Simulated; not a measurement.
# TiSi2: stress in a strained cell, part 2 of 2

Aim: deform TiSi2 (zz strain of +3 %) and compute stress, forces and field gradients with LAPW, PAW and all-electron datasets made for the crystal.

DFT PBEsol; a database cell (COD). «Crystal datasets» are all-electron PAW datasets made for this crystal.

**5. All-electron PAW on datasets made for the crystal**

File input.yaml:

```yaml
crystal:
  lattice:
    - [0.0, 4.118, 4.389345]
    - [2.3865, 0.0, 4.389345]
    - [2.3865, 4.118, 0.0]
  atoms:
    - { symbol: Ti, position: [0.75, 0.75, 0.75] }
    - { symbol: Ti, position: [0.5, 0.5, 0.5] }
    - { symbol: Si, position: [0.083, 0.417, 0.083] }
    - { symbol: Si, position: [0.417, 0.083, 0.417] }
    - { symbol: Si, position: [0.167, 0.833, 0.167] }
    - { symbol: Si, position: [0.833, 0.167, 0.833] }
kpoints:
  mp_grid: { grid: [8, 8, 8] }
scf:
  occupations: { method: fermi_dirac, width: 0.08 }
hamiltonian:
  xc: pbesol
  pseudopotentials: { kind: all_electron, datasets: crystal }
output:
  forces: true
  stress: true
  eigenvalues: true
  efg: { contact_densities: true }
```

Run with:

```bash
> dft run input.yaml --threads 2 --pin off --max-ram 8192MiB --backend cpu --events-out ev --progress --plain --runs-dir out
```

Standard output:

```text
hamiltonian.pseudopotentials.datasets: crystal makes datasets for this crystal and solves the spheres of its atoms anew in each pass: cutoff 260.0 eV, the density's 1040.0 eV; for an error of 0.50 meV an atom under PBE, 3.0 meV for the cell; an energy difference from a run of another recipe may be off by several times the error for the cell, under r2SCAN by more, where some 0.1 meV an atom stays at smaller errors; Si in spheres of 1.212 Å, 4 of its electrons in bands; Ti in spheres of 1.376 Å, 4 of its electrons in bands, 8 on its site; only band paths and densities of states list, in semicore columns, the levels of the semicore shells that are solved separately: 3s of Ti, 3p of Ti
Engine: dft
Pseudopotentials: kind: all_electron
Pseudopotential: Ti, paw, valence charge 12, recommended cutoff 260 eV (normal), Koelling and Harmon's equation, gaussian nucleus
Pseudopotential: Si, paw, valence charge 4, recommended cutoff 260 eV (normal), Koelling and Harmon's equation, gaussian nucleus
Functional definition: PBEsol
  exchange = pbesol_x
  correlation = pbesol_c
Crystal: 6 atoms, lattice volume = 86.274 Å³
Basis set: ecut = 260 eV, 823 PW (Γ), exchange–correlation on 64×54×54 points (8 copies of the dense FFT grid, shifted against one another)
Bands: 18, of which v1, the nominal top of the filled ones, is band 12 counted from 1 (11 counted from 0)
Symmetry: 8 space group operations
Space group: Fddd (ITA 70), of the structure as read, at distance tolerance 4.4e-5 Å
k-points: 95 of 512
Non-local potential: Ti, projectors of the file, l = 0: 1, l = 1: 1, l = 2: 2
Non-local potential: Si, projectors of the file, l = 0: 1, l = 1: 1
PAW form: soft (Blöchl's): semilocal exchange-correlation on the pseudo side does not see the compensation charge
PAW one-centre angular grid: Ti, 590 points (default); XC on its mesh's 1951 points in the sphere
PAW one-centre angular grid: Si, 110 points (default); XC on its mesh's 1959 points in the sphere
Initial density: superposition of atomic densities (neutral atoms: chi_scale 0, normalization atom)
Initial wavefunctions: pseudopotential atomic-orbital guess
Functional: x = pbesol(κ = 0.804, μ = 0.12345679012345678), c = pbesol(β = 0.046)
iter 1 solved again at ethr=4.59e-3 eV; its pass at ethr=1.00e-1 eV (dr2=1.10e0 eV) is discarded
SCF iter   1: F=—  HF=-77931.229201 eV  |F-HF|=—  |Δ(HF+E_count)|=         —  Δρ=3.79e-2  dr2=1.17e0  ethr=4.59e-3  ⟨swp⟩=3.8  Hψ=11726  notcnv=0
preconditioner: auto → Kerker (q_TF=auto, 2.204 Å⁻¹)  [metal: Δε(μ)=0.027 eV  Ē_g=6.399 eV  σ=0.080 eV  W_gap=0.08  n_scr=16 (ndim 8)  ℏωp=19.6 eV  f_vac=0.004  D(μ)=2.05/eV (n_scr^D=12)]
SCF iter   2: F=—  HF=-77931.052512 eV  |F-HF|=—  |Δ(HF+E_count)|=   1.77e-1  Δρ=2.00e-2  dr2=4.32e-1  ethr=4.59e-3  ⟨swp⟩=2.6  Hψ=3508  notcnv=0  defer=1
iter 3 solved again at ethr=1.80e-4 eV; its pass at ethr=1.80e-3 eV (dr2=4.31e-2 eV) is discarded
SCF iter   3: F=—  HF=-77930.917816 eV  |F-HF|=—  |Δ(HF+E_count)|=   1.35e-1  Δρ=6.66e-3  dr2=3.38e-2  ethr=1.80e-4  ⟨swp⟩=3.5  Hψ=8078  notcnv=0  defer=14
eigensolver tolerance schedule: the retry pair's looser diagonalisation over-reported the residual by 0.28 of it (diagonalisation noise at 0.32 of the residual, at the tolerance the schedule requests for it); recorded, not acted on — ethr = c·dr2/N_el stays at c = 1.0e-1
SCF iter   4: F=—  HF=-77930.908587 eV  |F-HF|=—  |Δ(HF+E_count)|=   9.23e-3  Δρ=2.37e-3  dr2=4.81e-3  ethr=1.41e-4  ⟨swp⟩=2.7  Hψ=3522  notcnv=0
SCF iter   5: F=—  HF=-77930.907022 eV  |F-HF|=—  |Δ(HF+E_count)|=   1.56e-3  Δρ=1.17e-3  dr2=1.89e-3  ethr=2.01e-5  ⟨swp⟩=3.5  Hψ=3743  notcnv=0
SCF iter   6: F=—  HF=-77930.906630 eV  |F-HF|=—  |Δ(HF+E_count)|=   3.92e-4  Δρ=1.41e-4  dr2=1.36e-5  ethr=7.87e-6  ⟨swp⟩=3.2  Hψ=4167  notcnv=0
SCF iter   7: F=—  HF=-77930.906649 eV  |F-HF|=—  |Δ(HF+E_count)|=   1.91e-5  Δρ=1.27e-4  dr2=2.60e-5  ethr=5.68e-8  ⟨swp⟩=4.8  Hψ=5365  notcnv=0
SCF iter   8: F=—  HF=-77930.906645 eV  |F-HF|=—  |Δ(HF+E_count)|=   4.55e-6  Δρ=4.69e-5  dr2=3.13e-6  ethr=5.68e-8  ⟨swp⟩=4.0  Hψ=4343  notcnv=0
SCF iter   9: F=—  HF=-77930.906644 eV  |F-HF|=—  |Δ(HF+E_count)|=   6.71e-7  Δρ=1.61e-5  dr2=4.03e-7  ethr=1.30e-8  ⟨swp⟩=2.1  Hψ=2939  notcnv=0
SCF iter  10: F=-77930.906644 eV  HF=-77930.906644 eV  |F-HF|=2.73e-8  |Δ(HF+E_count)|=   3.58e-8  Δρ=4.11e-6  dr2=3.24e-8  ethr=1.68e-9  ⟨swp⟩=3.9  Hψ=3827  notcnv=0
SCF 1 converged in 10 iterations: F = -77930.906646 eV  dr2 = 3.24e-8
  Residual-converged pass: ⟨swp⟩=5.0  Hψ=5445  notcnv=0  max |occ|·‖R‖ = 6.6e-6 eV (tolerance 6.7e-6 eV)  dr2=3.78e-8  dr2_onsite=8.49e-9  max |Δocc| = 1.4e-8
SCF converged after 10 iterations
Free energy (F): -77930.906646 eV
Harris-Foulkes:  -77930.906646 eV  (|F-HF|=2.73e-8)
Internal energy: -77930.858594 eV  (E = F + TS)
E sigma→0 (E₀):  -77930.882620 eV
Entropy (-TS):   -0.048052 eV (-8.009 meV/atom)
Past the cutoff: the bands carry plane waves up to 1.75 times it, of which those up to 1.5 times it add -0.000142 eV an atom, each by itself; the spheres take 0.000051 eV an atom off the energy for waves past 1.75 times it
By the cutoff:   a pressure is off by up to 0.005 GPa (1.2 times the spheres' own share and the shells' term, over an atom's volume, and 0.004 GPa: a bound that held against runs at twice the plane waves)
Past the cutoffs: a stress includes 0.0010 GPa for waves and charges beyond them, in addition to the slope of what the spheres take
In the spheres:  the bands' charges fall short by 2.0e-7 e at most (sound up to 1e-3), those of shells solved beside the bands by 3.7e-6 e (sound up to 5e-4)
Fermi energy:    13.499198 eV
--- Per-component energies (eV) ---
  The terms above E_closure are by the made datasets' own strengths, without shells solved beside the bands.
--- Forces (eV/Å), atoms counted from 1 ---
  atom   1  Ti    -0.00000000     0.00000000    -0.00000000
  atom   2  Ti     0.00000000    -0.00000000     0.00000000
  atom   3  Si     0.00000000     0.21399845     0.00000000
  atom   4  Si    -0.00000000    -0.21399845    -0.00000000
  atom   5  Si     0.00000000    -0.21399845     0.00000000
  atom   6  Si     0.00000000     0.21399845     0.00000000
  max |Σ_I F_I| component: 2.78e-17 eV/Å
--- Stress (GPa, compression-positive) ---
       -3.122711      -0.000000       0.000000
       -0.000000      -2.580229       0.000000
        0.000000       0.000000     -13.278650
  P = ⅓ Tr σ = -6.3272 GPa (-63.272 kbar)
  It holds what live shells' own plane waves past their cutoff add
--- PAW observables at the nuclei: V_zz in 10²¹ V/m², potentials from the cell's mean, atoms counted from 1 ---
  atom   1  Ti V_zz =    -0.913569   η = 0.3454   by run symmetry: allowed
            electrostatic potential = -2529.655104 V   contact ρ = 56682.435954 e/Å³
  atom   2  Ti V_zz =    -0.913569   η = 0.3454   by run symmetry: allowed
            electrostatic potential = -2529.655104 V   contact ρ = 56682.435954 e/Å³
  atom   3  Si V_zz =    -2.874702   η = 0.4796   by run symmetry: allowed
            electrostatic potential = -1362.577420 V   contact ρ = 12772.732445 e/Å³
  atom   4  Si V_zz =    -2.874702   η = 0.4796   by run symmetry: allowed
            electrostatic potential = -1362.577420 V   contact ρ = 12772.732445 e/Å³
  atom   5  Si V_zz =    -2.874702   η = 0.4796   by run symmetry: allowed
            electrostatic potential = -1362.577420 V   contact ρ = 12772.732445 e/Å³
  atom   6  Si V_zz =    -2.874702   η = 0.4796   by run symmetry: allowed
            electrostatic potential = -1362.577420 V   contact ρ = 12772.732445 e/Å³
--- Band table (eV; the first three rows and the last of 95) ---
  k-point 0: bands = ["1.0935", "6.5037", "7.9923", "8.1946", "8.7575", "9.6902", "9.8084", "10.6776", "11.1887", "11.7224", "11.9100", "12.0996", "12.5857", "15.3511", "16.4884", "16.5568"]
  k-point 1: bands = ["1.2572", "6.3725", "7.2749", "8.0231", "9.0137", "9.6577", "10.0976", "10.8367", "11.1720", "11.6377", "12.1665", "12.3132", "12.5624", "15.1932", "16.3266", "16.4255"]
  k-point 2: bands = ["1.7340", "5.9960", "6.2404", "7.7522", "8.8296", "9.5633", "10.5014", "10.7199", "11.7364", "12.1461", "12.3282", "12.5601", "13.1271", "14.7726", "16.0153", "16.0226"]
  k-point 94: bands = ["2.9183", "2.9183", "8.6501", "8.6501", "8.7560", "8.7560", "10.4681", "10.4681", "12.0069", "12.0069", "12.5046", "12.5046", "13.9990", "13.9990", "16.6619", "16.6619"]
```

It took 11 s on 2 threads of Arm Neoverse V2, shared host; peak memory 0.87 GiB.

This run gives: pressure -6.33 GPa; no gap; largest force 0.214 eV/Å; Vzz Ti1 -0.91 (η = 0.35), Si3 -2.87 (η = 0.48) (10²¹ V/m²).

**6. Stress and forces compared**

Stress (GPa, compression positive):

```tsv
method	xx	yy	zz	yz	xz	xy
LAPW	-3.12	-2.58	-13.28	0.00	0.00	0.00
PAW	-3.14	-2.59	-13.28	0.00	0.00	0.00
crystal datasets	-3.12	-2.58	-13.28	0.00	0.00	0.00
```

Forces (eV/Å):

```tsv
atom	LAPW x	LAPW y	LAPW z	PAW x	PAW y	PAW z	crystal datasets x	crystal datasets y	crystal datasets z
Ti1	0.000	0.000	0.000	0.000	0.000	0.000	0.000	0.000	0.000
Ti2	0.000	0.000	0.000	0.000	0.000	0.000	0.000	0.000	0.000
Si3	0.000	0.214	0.000	0.000	0.214	0.000	0.000	0.214	0.000
Si4	0.000	-0.214	0.000	0.000	-0.214	0.000	0.000	-0.214	0.000
Si5	0.000	-0.214	0.000	0.000	-0.214	0.000	0.000	-0.214	0.000
Si6	0.000	0.214	0.000	0.000	0.214	0.000	0.000	0.214	0.000
```

| method | pressure (GPa) | largest force (eV/Å) | Vzz Ti1 (10²¹ V/m²) | Vzz Si3 (10²¹ V/m²) | SCF cycles, all passes |
| --- | --- | --- | --- | --- | --- |
| LAPW | -6.33 | 0.214 | – | – | 9 |
| PAW | -6.33 | 0.214 | -0.90 | -2.89 | 6 |
| crystal datasets | -6.33 | 0.214 | -0.91 | -2.87 | 10 |

**7. Outcome**

This closing draws on all 2 parts.

| quantity | value |
| --- | --- |
| pressure | LAPW -6.33, PAW -6.33, crystal datasets -6.33 GPa |
| largest shear or deviatoric stress (LAPW) | 6.95 GPa |

In words: The largest part of the stress beyond the pressure is 6.95 GPa in size, in the zz component; the atoms are carried along and not relaxed. No run of the undeformed cell stands beside it, so the pressure holds what the given cell had before the change. Crystal datasets: stress within 0.01 GPa of LAPW, forces within 1 meV/Å.
